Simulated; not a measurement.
# NbH₂: a line through an energy map

Aim: follow the energy of NbH₂ (Fm-3m, No. 225; 3 atoms in the cell) along one coordinate, engineering shear strain xy, with the other held at strain +e along x and -e along y = −15.00 %.

Method: DFT PBE, scalar-relativistic, plane waves, PAW.

1 further run of the same task is left out (set aside as unsound or not needed).

### 1 The starting structure

The structure is cubic, space group Fm-3m (No. 225). The conventional cell has a = 4.559 Å, b = 4.559 Å, c = 4.559 Å, α = 90.00°, β = 90.00°, γ = 90.00°. Nb (site symmetry m-3m) has 8 H at 1.97 Å as nearest neighbours. H (site symmetry -43m) is surrounded by 4 Nb at 1.97 Å.

Coordinates:

```cif
data_structure
_symmetry_space_group_name_H-M 'Fm-3m'
_symmetry_Int_Tables_number 225
_cell_length_a 4.5594
_cell_length_b 4.5594
_cell_length_c 4.5594
_cell_angle_alpha 90.000
_cell_angle_beta 90.000
_cell_angle_gamma 90.000
_cell_volume 94.78
loop_
_atom_site_label
_atom_site_type_symbol
_atom_site_symmetry_multiplicity
_atom_site_Wyckoff_symbol
_atom_site_fract_x
_atom_site_fract_y
_atom_site_fract_z
_atom_site_occupancy
Nb1 Nb 4 a 0.00000 0.00000 0.00000 1
H1 H 8 c 0.25000 0.75000 0.75000 1
```

This cell was relaxed beforehand with the same method: volume 7.90 Å³/atom, gap on the mesh none (metal).

### 2 The scan

The energy is mapped over two homogeneous strains (x along [1 0 0], y along [0 1 0], z along [0 0 1] of the conventional cell).

The axes are (1) engineering shear strain xy: 9 values from −22.0 %; (2) strain +e along x and -e along y: 9 values from −15.00 %.

Nothing else is relaxed (fractional coordinates fixed). Energies count from the relaxed crystal. Points are written as (first, second).

### 3 Point (−22.0 %, −15.00 %)

input.yaml reads:

```yaml
crystal:
  lattice:
    - [-0.2507673343, 2.6216584947, 2.2797030389]
    - [1.9377475831, -0.2507673343, 2.2797030389]
    - [1.6869802488, 2.3708911605, 0.0]
  atoms:
    - { symbol: Nb, position: [0.0, 0.0, 0.0] }
    - { symbol: H, position: [0.25, 0.25, 0.25] }
    - { symbol: H, position: [0.75, 0.75, 0.75] }
basis:
  ecutwfc: 520.0
kpoints:
  mp_grid: { grid: [16, 16, 16] }
hamiltonian:
  xc: pbe
scf:
  occupations: { method: gaussian, width: 0.15 }
output:
  forces: true
  stress: true
  eigenvalues: true
```

Command:

```sh
> dft run input.yaml --threads 1 --pin off --max-ram 2048MiB --backend cpu --events-out ev --progress --plain --runs-dir out
```

The log of the run:

```text
Warning: RAYON_NUM_THREADS=1 ignored (pool sized by the plan → 1); use --threads N
Engine: dft, x86_64-unknown-linux-gnu
Pseudopotentials: kind: paw
Pseudopotential: Nb, paw, valence charge 13, recommended cutoff 420 eV (normal), Nb.paw
Pseudopotential: H, paw, valence charge 1, recommended cutoff 420 eV (normal), H.paw
Functional definition: PBE
  parameter kappa = 0.804
  parameter beta = 0.06672455060314922
  exchange = pbe_x(kappa = kappa, mu = beta*pi^2/3)
  correlation = pbe_c(beta = beta)
Crystal: 3 atoms, lattice volume = 22.876 Å³
Basis set: ecut = 520 eV, 625 PW (Γ), exchange–correlation on 54×48×48 points (8 copies of the dense FFT grid, shifted against one another)
Bands: 12, of which v1, the nominal top of the filled ones, is band 8 counted from 1 (7 counted from 0)
Symmetry: 4 space group operations
Space group: C2/m (ITA 12), of the structure as read, at distance tolerance 2.8e-5 Å
k-points: 1098 of 4096
Non-local potential: Nb, projectors of the file, l = 0: 3, l = 1: 2, l = 2: 2, l = 3: 1
Non-local potential: H, projectors of the file, l = 0: 2, l = 1: 1
PAW form: soft (Blöchl's): semilocal exchange-correlation on the pseudo side does not see the compensation charge
PAW one-centre angular grid: Nb, 590 points (default); XC on 64 Gauss nodes
PAW one-centre angular grid: H, 110 points (default); XC on 64 Gauss nodes
Initial density: superposition of atomic densities (neutral atoms: chi_scale 0, normalization atom), corrected by the library's trained network
Initial wavefunctions: pseudopotential atomic-orbital guess
Functional: x = pbe(κ = 0.804, μ = 0.2195149727645171), c = pbe(β = 0.06672455060314922)
SCF iter   1: F=—  HF=-4584.009747 eV  |F-HF|=—  |Δ(HF+E_count)|=         —  Δρ=5.55e-3  dr2=5.12e-3  ethr=1.77e-3  ⟨swp⟩=5.0  Hψ=71039  notcnv=0
preconditioner: auto → none  [metal: Δε(μ)=0.006 eV  Ē_g=8.778 eV  σ=0.150 eV  W_gap=0.02  n_scr=6 (ndim 8)  ℏωp=20.5 eV  f_vac=0.000  D(μ)=1.15/eV (n_scr^D=12)  sad-step TF]
SCF iter   2: F=—  HF=-4584.009387 eV  |F-HF|=—  |Δ(HF+E_count)|=   3.60e-4  Δρ=3.08e-3  dr2=1.61e-3  ethr=3.42e-5  ⟨swp⟩=1.5  Hψ=23232  notcnv=0
SCF iter   3: F=—  HF=-4584.009237 eV  |F-HF|=—  |Δ(HF+E_count)|=   1.51e-4  Δρ=4.47e-4  dr2=4.21e-5  ethr=1.07e-5  ⟨swp⟩=2.6  Hψ=20079  notcnv=0
SCF iter   4: F=—  HF=-4584.009224 eV  |F-HF|=—  |Δ(HF+E_count)|=   1.30e-5  Δρ=1.22e-4  dr2=2.97e-6  ethr=2.80e-7  ⟨swp⟩=2.0  Hψ=20581  notcnv=0
SCF iter   5: F=—  HF=-4584.009223 eV  |F-HF|=—  |Δ(HF+E_count)|=   1.43e-7  Δρ=2.79e-5  dr2=1.08e-7  ethr=1.98e-8  ⟨swp⟩=2.2  Hψ=17203  notcnv=0
SCF iter   6: F=-4584.009223 eV  HF=-4584.009223 eV  |F-HF|=1.32e-9  |Δ(HF+E_count)|=   3.85e-8  Δρ=6.94e-6  dr2=5.40e-9  ethr=6.67e-10  ⟨swp⟩=5.0  Hψ=47735  notcnv=0
SCF 1 converged in 6 iterations: F = -4584.009223 eV  dr2 = 5.40e-9
SCF converged after 6 iterations
Free energy (F): -4584.009223 eV
Harris-Foulkes:  -4584.009223 eV  (|F-HF|=1.32e-9)
Internal energy: -4583.996036 eV  (E = F + TS)
E sigma→0 (E₀):  -4584.002629 eV
Entropy (-TS):   -0.013188 eV (-4.396 meV/atom)
Fermi energy:    16.026753 eV
--- Per-component energies (eV) ---
  E_band       = -94.191784
  E_kinetic    = 426.663970
  E_local      = -793.590736  (includes V_loc(G=0)·N_el)
  E_nonlocal   = 122.659076
  E_hartree    = 248.885112
  E_xc         = -195.460940
  E_vxc        = -238.905897  (∫ρ·V_xc dr)
  E_paw        = -3074.524816  (= ΣΔE_a)
  E_vpaw       = -108.785932  (= ΣTr[D̂ρ^β])
  E_aug_tail   = -0.000623  (compensation charges beyond the density's cutoff)
  E_ewald      = -1318.627078
  E_smearing   = -0.013188  (= −TS)
  E_closure    = 0.000000  (closes the sum)
  Σ components = -4584.009223   (vs F -4584.009223, Δ=0.00e0)
--- Forces (eV/Å), atoms counted from 1 ---
  atom   1  Nb     0.00000000     0.00000000     0.00000000
  atom   2  H     -0.00000000    -0.00000000     1.02572851
  atom   3  H      0.00000000     0.00000000    -1.02572851
  max |Σ_I F_I| component: 0.00e0 eV/Å
--- Stress (GPa, compression-positive) ---
       23.363118      25.941033       0.000000
       25.941031       2.989554      -0.000000
        0.000000      -0.000000      13.534742
  P = ⅓ Tr σ = 13.2958 GPa (132.958 kbar)
--- Band table (eV; the first three rows and the last of 1098) ---
  k-point 0: bands = ["-39.5854", "-15.4494", "-15.2915", "-15.1169", "4.8871", "13.2250", "13.6364", "15.3620", "16.5457", "16.5890", "18.0276", "26.4486"]
  k-point 1: bands = ["-39.5789", "-15.4557", "-15.3038", "-15.1540", "5.0284", "13.2793", "13.5760", "14.6151", "16.4630", "17.5215", "18.0058", "26.7198"]
  k-point 2: bands = ["-39.5604", "-15.4777", "-15.3590", "-15.2331", "5.4310", "12.7314", "13.5468", "14.4725", "16.2632", "17.5448", "19.2119", "26.8273"]
  k-point 1097: bands = ["-39.4350", "-16.1361", "-15.7882", "-15.2225", "8.7532", "10.5286", "11.4150", "17.1965", "17.7531", "20.0508", "20.9538", "24.3391"]
```

It took 10 s on 1 thread of Intel Xeon 6975P-C (Granite Rapids), shared host; peak memory 0.7 GiB.

Energy on the map's scale: 254 meV/atom.

### 4 The run at (−16.5 %, −15.00 %)

Edit input.yaml of step 3 so:

```diff
@@ -2,5 +2,5 @@
   lattice:
-    - [-0.2507673343, 2.6216584947, 2.2797030389]
-    - [1.9377475831, -0.2507673343, 2.2797030389]
-    - [1.6869802488, 2.3708911605, 0.0]
+    - [-0.1880755007, 2.6216584947, 2.2797030389]
+    - [1.9377475831, -0.1880755007, 2.2797030389]
+    - [1.7496720824, 2.433582994, 0.0]
   atoms:
```

Command:

```sh
> dft run input.yaml --threads 1 --pin off --max-ram 2048MiB --backend cpu --events-out ev --progress --plain --runs-dir out
```

The log of the run:

```text
Warning: RAYON_NUM_THREADS=1 ignored (pool sized by the plan → 1); use --threads N
[... 9 set-up lines as earlier in the session ...]
Crystal: 3 atoms, lattice volume = 23.001 Å³
Basis set: ecut = 520 eV, 635 PW (Γ), exchange–correlation on 54×48×48 points (8 copies of the dense FFT grid, shifted against one another)
Bands: 12, of which v1, the nominal top of the filled ones, is band 8 counted from 1 (7 counted from 0)
[... 2 set-up lines as earlier in the session ...]
k-points: 1098 of 4096
[... 8 set-up lines as earlier in the session ...]
SCF iter   1: F=—  HF=-4584.198105 eV  |F-HF|=—  |Δ(HF+E_count)|=         —  Δρ=5.03e-3  dr2=4.16e-3  ethr=1.77e-3  ⟨swp⟩=5.0  Hψ=70356  notcnv=0
preconditioner: auto → none  [metal: Δε(μ)=0.005 eV  Ē_g=8.733 eV  σ=0.150 eV  W_gap=0.02  n_scr=6 (ndim 8)  ℏωp=20.5 eV  f_vac=0.000  D(μ)=1.27/eV (n_scr^D=12)  sad-step TF]
SCF iter   2: F=—  HF=-4584.198154 eV  |F-HF|=—  |Δ(HF+E_count)|=   4.94e-5  Δρ=2.84e-3  dr2=1.35e-3  ethr=2.77e-5  ⟨swp⟩=1.7  Hψ=23583  notcnv=0
SCF iter   3: F=—  HF=-4584.198106 eV  |F-HF|=—  |Δ(HF+E_count)|=   4.80e-5  Δρ=3.88e-4  dr2=3.06e-5  ethr=9.01e-6  ⟨swp⟩=2.4  Hψ=19727  notcnv=0
SCF iter   4: F=—  HF=-4584.198098 eV  |F-HF|=—  |Δ(HF+E_count)|=   8.00e-6  Δρ=1.15e-4  dr2=3.22e-6  ethr=2.04e-7  ⟨swp⟩=2.0  Hψ=21094  notcnv=0
SCF iter   5: F=—  HF=-4584.198098 eV  |F-HF|=—  |Δ(HF+E_count)|=   5.03e-7  Δρ=2.57e-5  dr2=1.03e-7  ethr=2.15e-8  ⟨swp⟩=2.3  Hψ=17766  notcnv=0
SCF iter   6: F=-4584.198098 eV  HF=-4584.198098 eV  |F-HF|=1.33e-9  |Δ(HF+E_count)|=   3.57e-8  Δρ=6.41e-6  dr2=4.88e-9  ethr=6.67e-10  ⟨swp⟩=4.9  Hψ=46670  notcnv=0
SCF 1 converged in 6 iterations: F = -4584.198098 eV  dr2 = 4.88e-9
SCF converged after 6 iterations
Free energy (F): -4584.198098 eV
Harris-Foulkes:  -4584.198098 eV  (|F-HF|=1.33e-9)
Internal energy: -4584.183621 eV  (E = F + TS)
E sigma→0 (E₀):  -4584.190860 eV
Entropy (-TS):   -0.014477 eV (-4.826 meV/atom)
Fermi energy:    15.946646 eV
--- Per-component energies (eV) ---
  E_band       = -95.543679
  E_kinetic    = 425.547339
  E_local      = -790.279757  (includes V_loc(G=0)·N_el)
  E_nonlocal   = 122.563495
  E_hartree    = 246.899630
  E_xc         = -195.161380
  E_vxc        = -238.511340  (∫ρ·V_xc dr)
  E_paw        = -3074.444668  (= ΣΔE_a)
  E_vpaw       = -108.660169  (= ΣTr[D̂ρ^β])
  E_aug_tail   = -0.000620  (compensation charges beyond the density's cutoff)
  E_ewald      = -1319.307660
  E_smearing   = -0.014477  (= −TS)
  E_closure    = 0.000000  (closes the sum)
  Σ components = -4584.198098   (vs F -4584.198098, Δ=0.00e0)
--- Forces (eV/Å), atoms counted from 1 ---
  atom   1  Nb     0.00000000     0.00000000     0.00000000
  atom   2  H     -0.00000000    -0.00000000     0.71612073
  atom   3  H      0.00000000     0.00000000    -0.71612073
  max |Σ_I F_I| component: 1.11e-16 eV/Å
--- Stress (GPa, compression-positive) ---
       18.676142      18.626213      -0.000000
       18.626210      -2.663771      -0.000000
       -0.000000      -0.000000      10.069515
  P = ⅓ Tr σ = 8.6940 GPa (86.940 kbar)
--- Band table (eV; the first three rows and the last of 1098) ---
  k-point 0: bands = ["-39.6848", "-15.5505", "-15.3617", "-15.2904", "4.7915", "13.3140", "13.8967", "15.2931", "16.0746", "16.1904", "17.9227", "26.2342"]
  k-point 1: bands = ["-39.6793", "-15.5577", "-15.3780", "-15.3165", "4.9236", "13.3326", "13.7553", "14.5908", "16.0282", "17.2069", "17.8761", "26.4547"]
  k-point 2: bands = ["-39.6636", "-15.5818", "-15.4600", "-15.3499", "5.3012", "12.6637", "13.6570", "14.5989", "15.9073", "17.4868", "18.8311", "26.5131"]
  k-point 1097: bands = ["-39.5322", "-16.2185", "-15.8590", "-15.4274", "8.7774", "10.3921", "11.3182", "16.9847", "17.4750", "19.9719", "21.2745", "24.4611"]
```

Run time: 10 s. Hardware: 1 thread of Intel Xeon 6975P-C (Granite Rapids), shared host; peak memory 0.7 GiB.

On the map this point reads 191 meV/atom.

### 5 The run at (−11.0 %, −15.00 %)

Edit input.yaml of step 4 so:

```diff
@@ -2,5 +2,5 @@
   lattice:
-    - [-0.1880755007, 2.6216584947, 2.2797030389]
-    - [1.9377475831, -0.1880755007, 2.2797030389]
-    - [1.7496720824, 2.433582994, 0.0]
+    - [-0.1253836671, 2.6216584947, 2.2797030389]
+    - [1.9377475831, -0.1253836671, 2.2797030389]
+    - [1.8123639159, 2.4962748276, 0.0]
   atoms:
```

Command:

```sh
> dft run input.yaml --threads 1 --pin off --max-ram 2048MiB --backend cpu --events-out ev --progress --plain --runs-dir out
```

The log of the run:

```text
Warning: RAYON_NUM_THREADS=1 ignored (pool sized by the plan → 1); use --threads N
[... 9 set-up lines as earlier in the session ...]
Crystal: 3 atoms, lattice volume = 23.091 Å³
Basis set: ecut = 520 eV, 635 PW (Γ), exchange–correlation on 54×48×48 points (8 copies of the dense FFT grid, shifted against one another)
Bands: 12, of which v1, the nominal top of the filled ones, is band 8 counted from 1 (7 counted from 0)
[... 2 set-up lines as earlier in the session ...]
k-points: 1098 of 4096
[... 8 set-up lines as earlier in the session ...]
SCF iter   1: F=—  HF=-4584.326399 eV  |F-HF|=—  |Δ(HF+E_count)|=         —  Δρ=4.24e-3  dr2=3.15e-3  ethr=1.77e-3  ⟨swp⟩=5.0  Hψ=70069  notcnv=0
preconditioner: auto → Kerker (q_TF=auto, 2.539 Å⁻¹)  [metal: Δε(μ)=0.001 eV  Ē_g=8.697 eV  σ=0.150 eV  W_gap=0.00  n_scr=10 (ndim 8)  ℏωp=20.4 eV  f_vac=0.000  D(μ)=1.43/eV (n_scr^D=14)]
SCF iter   2: F=—  HF=-4584.326747 eV  |F-HF|=—  |Δ(HF+E_count)|=   3.48e-4  Δρ=2.42e-3  dr2=1.05e-3  ethr=2.10e-5  ⟨swp⟩=1.8  Hψ=24029  notcnv=0
SCF iter   3: F=—  HF=-4584.326792 eV  |F-HF|=—  |Δ(HF+E_count)|=   4.46e-5  Δρ=3.44e-4  dr2=2.05e-5  ethr=6.99e-6  ⟨swp⟩=2.2  Hψ=19132  notcnv=0
SCF iter   4: F=—  HF=-4584.326791 eV  |F-HF|=—  |Δ(HF+E_count)|=   1.32e-6  Δρ=9.19e-5  dr2=1.50e-6  ethr=1.36e-7  ⟨swp⟩=1.5  Hψ=16570  notcnv=0
iter 5 did not close the SCF: its close was put off for the readings that it lacked (scf_convergence_deferred on its scf_iter line)
SCF iter   5: F=-4584.326791 eV  HF=-4584.326791 eV  |F-HF|=9.43e-9  |Δ(HF+E_count)|=   2.17e-7  Δρ=1.84e-5  dr2=5.50e-8  ethr=1.00e-8  ⟨swp⟩=1.4  Hψ=14411  notcnv=0
SCF iter   6: F=-4584.326791 eV  HF=-4584.326791 eV  |F-HF|=1.18e-10  |Δ(HF+E_count)|=   1.35e-8  Δρ=3.54e-6  dr2=2.35e-9  ethr=3.67e-10  ⟨swp⟩=2.6  Hψ=45664  notcnv=0
SCF 1 converged in 6 iterations: F = -4584.326791 eV  dr2 = 2.35e-9
SCF converged after 6 iterations
Free energy (F): -4584.326791 eV
Harris-Foulkes:  -4584.326791 eV  (|F-HF|=1.18e-10)
Internal energy: -4584.310546 eV  (E = F + TS)
E sigma→0 (E₀):  -4584.318668 eV
Entropy (-TS):   -0.016245 eV (-5.415 meV/atom)
Fermi energy:    15.874614 eV
--- Per-component energies (eV) ---
  E_band       = -96.455754
  E_kinetic    = 424.773356
  E_local      = -788.085567  (includes V_loc(G=0)·N_el)
  E_nonlocal   = 122.518826
  E_hartree    = 245.574406
  E_xc         = -194.946941
  E_vxc        = -238.229733  (∫ρ·V_xc dr)
  E_paw        = -3074.395939  (= ΣΔE_a)
  E_vpaw       = -108.581008  (= ΣTr[D̂ρ^β])
  E_aug_tail   = -0.000623  (compensation charges beyond the density's cutoff)
  E_ewald      = -1319.748064
  E_smearing   = -0.016245  (= −TS)
  E_closure    = -0.000000  (closes the sum)
  Σ components = -4584.326791   (vs F -4584.326791, Δ=0.00e0)
--- Forces (eV/Å), atoms counted from 1 ---
  atom   1  Nb     0.00000000     0.00000000    -0.00000000
  atom   2  H      0.00000000     0.00000000     0.45321804
  atom   3  H     -0.00000000    -0.00000000    -0.45321804
  max |Σ_I F_I| component: 0.00e0 eV/Å
--- Stress (GPa, compression-positive) ---
       15.418718      12.350078      -0.000000
       12.350079      -6.532322      -0.000000
       -0.000000      -0.000000       7.616157
  P = ⅓ Tr σ = 5.5009 GPa (55.009 kbar)
--- Band table (eV; the first three rows and the last of 1098) ---
  k-point 0: bands = ["-39.7515", "-15.6188", "-15.4081", "-15.4058", "4.7254", "13.4025", "14.1846", "15.2478", "15.6339", "15.8890", "17.8545", "26.0738"]
  k-point 1: bands = ["-39.7467", "-15.6267", "-15.4412", "-15.4097", "4.8494", "13.3608", "13.9339", "14.6514", "15.6385", "16.9489", "17.7937", "26.2537"]
  k-point 2: bands = ["-39.7330", "-15.6530", "-15.5340", "-15.4172", "5.2046", "12.6034", "13.7855", "14.7614", "15.6017", "17.4644", "18.4969", "26.2869"]
  k-point 1097: bands = ["-39.5972", "-16.2718", "-15.8996", "-15.5738", "8.8001", "10.2983", "11.2467", "16.8426", "17.2794", "19.9146", "21.5909", "24.5429"]
```

It took 9.7 s on 1 thread of Intel Xeon 6975P-C (Granite Rapids), shared host; peak memory 0.7 GiB.

On the map this point reads 149 meV/atom.

### 6 The run at (−5.5 %, −15.00 %)

Edit input.yaml of step 5 so:

```diff
@@ -2,5 +2,5 @@
   lattice:
-    - [-0.1253836671, 2.6216584947, 2.2797030389]
-    - [1.9377475831, -0.1253836671, 2.2797030389]
-    - [1.8123639159, 2.4962748276, 0.0]
+    - [-0.0626918336, 2.6216584947, 2.2797030389]
+    - [1.9377475831, -0.0626918336, 2.2797030389]
+    - [1.8750557495, 2.5589666612, 0.0]
   atoms:
```

Command:

```sh
> dft run input.yaml --threads 1 --pin off --max-ram 2048MiB --backend cpu --events-out ev --progress --plain --runs-dir out
```

The log of the run:

```text
Warning: RAYON_NUM_THREADS=1 ignored (pool sized by the plan → 1); use --threads N
[... 9 set-up lines as earlier in the session ...]
Crystal: 3 atoms, lattice volume = 23.144 Å³
Basis set: ecut = 520 eV, 633 PW (Γ), exchange–correlation on 54×48×48 points (8 copies of the dense FFT grid, shifted against one another)
Bands: 12, of which v1, the nominal top of the filled ones, is band 8 counted from 1 (7 counted from 0)
[... 2 set-up lines as earlier in the session ...]
k-points: 1098 of 4096
[... 8 set-up lines as earlier in the session ...]
SCF iter   1: F=—  HF=-4584.403685 eV  |F-HF|=—  |Δ(HF+E_count)|=         —  Δρ=3.48e-3  dr2=2.36e-3  ethr=1.77e-3  ⟨swp⟩=5.0  Hψ=69561  notcnv=0
preconditioner: auto → Kerker (q_TF=auto, 2.538 Å⁻¹)  [metal: Δε(μ)=0.001 eV  Ē_g=8.677 eV  σ=0.150 eV  W_gap=0.00  n_scr=10 (ndim 8)  ℏωp=20.4 eV  f_vac=0.000  D(μ)=1.45/eV (n_scr^D=14)]
SCF iter   2: F=—  HF=-4584.404267 eV  |F-HF|=—  |Δ(HF+E_count)|=   5.82e-4  Δρ=1.99e-3  dr2=7.95e-4  ethr=1.57e-5  ⟨swp⟩=1.7  Hψ=24267  notcnv=0
SCF iter   3: F=—  HF=-4584.404386 eV  |F-HF|=—  |Δ(HF+E_count)|=   1.19e-4  Δρ=3.14e-4  dr2=1.90e-5  ethr=5.30e-6  ⟨swp⟩=2.2  Hψ=19431  notcnv=0
SCF iter   4: F=—  HF=-4584.404384 eV  |F-HF|=—  |Δ(HF+E_count)|=   2.04e-6  Δρ=9.29e-5  dr2=1.69e-6  ethr=1.27e-7  ⟨swp⟩=1.7  Hψ=16819  notcnv=0
iter 5 did not close the SCF: its close was put off for the readings that it lacked (scf_convergence_deferred on its scf_iter line)
SCF iter   5: F=-4584.404384 eV  HF=-4584.404384 eV  |F-HF|=9.88e-9  |Δ(HF+E_count)|=   2.30e-7  Δρ=1.82e-5  dr2=5.31e-8  ethr=1.13e-8  ⟨swp⟩=1.6  Hψ=15453  notcnv=0
SCF iter   6: F=-4584.404384 eV  HF=-4584.404384 eV  |F-HF|=1.42e-10  |Δ(HF+E_count)|=   1.44e-8  Δρ=3.62e-6  dr2=2.10e-9  ethr=3.54e-10  ⟨swp⟩=2.6  Hψ=45938  notcnv=0
SCF 1 converged in 6 iterations: F = -4584.404384 eV  dr2 = 2.10e-9
SCF converged after 6 iterations
Free energy (F): -4584.404384 eV
Harris-Foulkes:  -4584.404384 eV  (|F-HF|=1.42e-10)
Internal energy: -4584.387948 eV  (E = F + TS)
E sigma→0 (E₀):  -4584.396166 eV
Entropy (-TS):   -0.016436 eV (-5.479 meV/atom)
Fermi energy:    15.820431 eV
--- Per-component energies (eV) ---
  E_band       = -96.984971
  E_kinetic    = 424.313080
  E_local      = -786.839322  (includes V_loc(G=0)·N_el)
  E_nonlocal   = 122.501030
  E_hartree    = 244.819198
  E_xc         = -194.817630
  E_vxc        = -238.060445  (∫ρ·V_xc dr)
  E_paw        = -3074.369627  (= ΣΔE_a)
  E_vpaw       = -108.537067  (= ΣTr[D̂ρ^β])
  E_aug_tail   = -0.000655  (compensation charges beyond the density's cutoff)
  E_ewald      = -1319.994022
  E_smearing   = -0.016436  (= −TS)
  E_closure    = -0.000000  (closes the sum)
  Σ components = -4584.404384   (vs F -4584.404384, Δ=0.00e0)
--- Forces (eV/Å), atoms counted from 1 ---
  atom   1  Nb     0.00000000     0.00000000     0.00000000
  atom   2  H     -0.00000000    -0.00000000     0.21955481
  atom   3  H      0.00000000     0.00000000    -0.21955481
  max |Σ_I F_I| component: 0.00e0 eV/Å
--- Stress (GPa, compression-positive) ---
       13.736710       6.357609       0.000000
        6.357610      -8.771074      -0.000000
        0.000000      -0.000000       5.756966
  P = ⅓ Tr σ = 3.5742 GPa (35.742 kbar)
--- Band table (eV; the first three rows and the last of 1098) ---
  k-point 0: bands = ["-39.7898", "-15.6591", "-15.4762", "-15.4292", "4.6868", "13.4697", "14.5004", "15.2229", "15.2261", "15.6976", "17.8149", "25.9751"]
  k-point 1: bands = ["-39.7855", "-15.6674", "-15.4983", "-15.4401", "4.8037", "13.3498", "14.0994", "14.7927", "15.3181", "16.7508", "17.7466", "26.1230"]
  k-point 2: bands = ["-39.7732", "-15.6960", "-15.5749", "-15.4515", "5.1391", "12.5510", "13.9092", "14.9424", "15.3777", "17.4750", "18.2076", "26.1444"]
  k-point 1097: bands = ["-39.6345", "-16.3010", "-15.9187", "-15.6636", "8.8162", "10.2441", "11.2026", "16.7613", "17.1627", "19.8797", "21.8447", "24.5872"]
```

Run time: 10 s. Hardware: 1 thread of Intel Xeon 6975P-C (Granite Rapids), shared host; peak memory 0.69 GiB.

That is 123 meV/atom from the zero.

(Part 1 of 2 ends here.)
